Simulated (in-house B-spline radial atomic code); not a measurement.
# Zn³⁺: ionisation energy by several methods

Wanted: one ionisation energy, Zn³⁺ to configuration [Ar] 3d8, up the ladder of functionals.

The numbers are computed with in-house B-spline radial atomic code version 1 (non-relativistic, several functionals, spin-polarised, exact exchange averaged over the configuration; spherical all-electron atom at the radial basis limit), except any that are marked as measured or tabulated.

### 1 The atom as given

```
element       : zinc (Z = 30)
charge        : +3
electrons     : 27
configuration : [Ar] 3d9
nucleus       : point
```

The outer shells:

[Ar] 3d9
```
[Ar] core
3d [↑↓][↑↓][↑↓][↑↓][↑ ]
```

Where spins are not typed, each open shell is filled with up spins first.

### 2 CAM-B3LYP

Input settings:

```ini
Z = 30
electrons = 27.0
configuration = [Ar] 3d9
hamiltonian = nr
method = camb3lyp
spin_polarised = True
exact_exchange = averaged over the configuration
```

Run with:

```sh
python run_scf.py task.json out
```

One command runs all members of the session, one after another, from task.json.

### 3 B97-1

The settings differ from step 2 so:

```diff
@@ -4,3 +4,3 @@
 hamiltonian = nr
-method = camb3lyp
+method = b97_1
 spin_polarised = True
```

### 4 ωB97X

The settings differ from step 3 so:

```diff
@@ -4,3 +4,3 @@
 hamiltonian = nr
-method = b97_1
+method = wb97x
 spin_polarised = True
```

### 5 PBE0

The settings differ from step 4 so:

```diff
@@ -4,3 +4,3 @@
 hamiltonian = nr
-method = wb97x
+method = pbe0
 spin_polarised = True
```

### 6 HSE06

The settings differ from step 5 so:

```diff
@@ -4,3 +4,3 @@
 hamiltonian = nr
-method = pbe0
+method = hse06
 spin_polarised = True
```

### 7 r2SCAN0

The settings differ from step 6 so:

```diff
@@ -4,3 +4,3 @@
 hamiltonian = nr
-method = hse06
+method = r2scan0
 spin_polarised = True
```

The tabulated ionisation energy is 59.573 ± 0.019 eV (measured; NIST Atomic Spectra Database). What does each method give, and which comes nearest?

The runs gave:

| method | rung | total energy (hartree) | ΔSCF (eV) | −ε highest (eV) | ΔSCF less tabulated (eV) |
| --- | --- | --- | --- | --- | --- |
| B97-1 | global hybrid | -1776.8824 | 60.897 | 53.129 (3d down) | +1.324 |
| PBE0 | global hybrid | -1776.7259 | 60.851 | 53.671 (3d down) | +1.278 |
| r2SCAN0 | global hybrid | -1776.9148 | 60.890 | 53.785 (3d down) | +1.317 |
| CAM-B3LYP | range-separated hybrid | -1777.0639 | 61.073 | 55.231 (3d down) | +1.500 |
| ωB97X | range-separated hybrid | -1777.0244 | 60.664 | 55.862 (3d down) | +1.091 |
| HSE06 | range-separated hybrid | -1776.7234 | 60.825 | 53.227 (3d down) | +1.252 |

**Reading.** Against the tabulated ionisation energy, 59.573 ± 0.019 eV (measured; NIST Atomic Spectra Database), the best here is ωB97X (+1.091 eV) and the worst CAM-B3LYP (+1.500 eV, or 2.5 %). All methods miss on the same side by much the same amount, which points to something that they share. These runs lack relativity altogether, which can outweigh the gaps between the methods, so the nearest may be so by luck. Open shells are averaged (over orientations, and over spins where the run is restricted), while tables refer to the lowest levels.

**Sources of the measured values.**

From NIST Atomic Spectra Database: ionisation energy of Zn³⁺ 59.573 ± 0.019 eV.

Timing: 6 timed runs behind this took 0.38 to 1 s of wall time each (median 0.49 s), on one thread (processor not recorded).
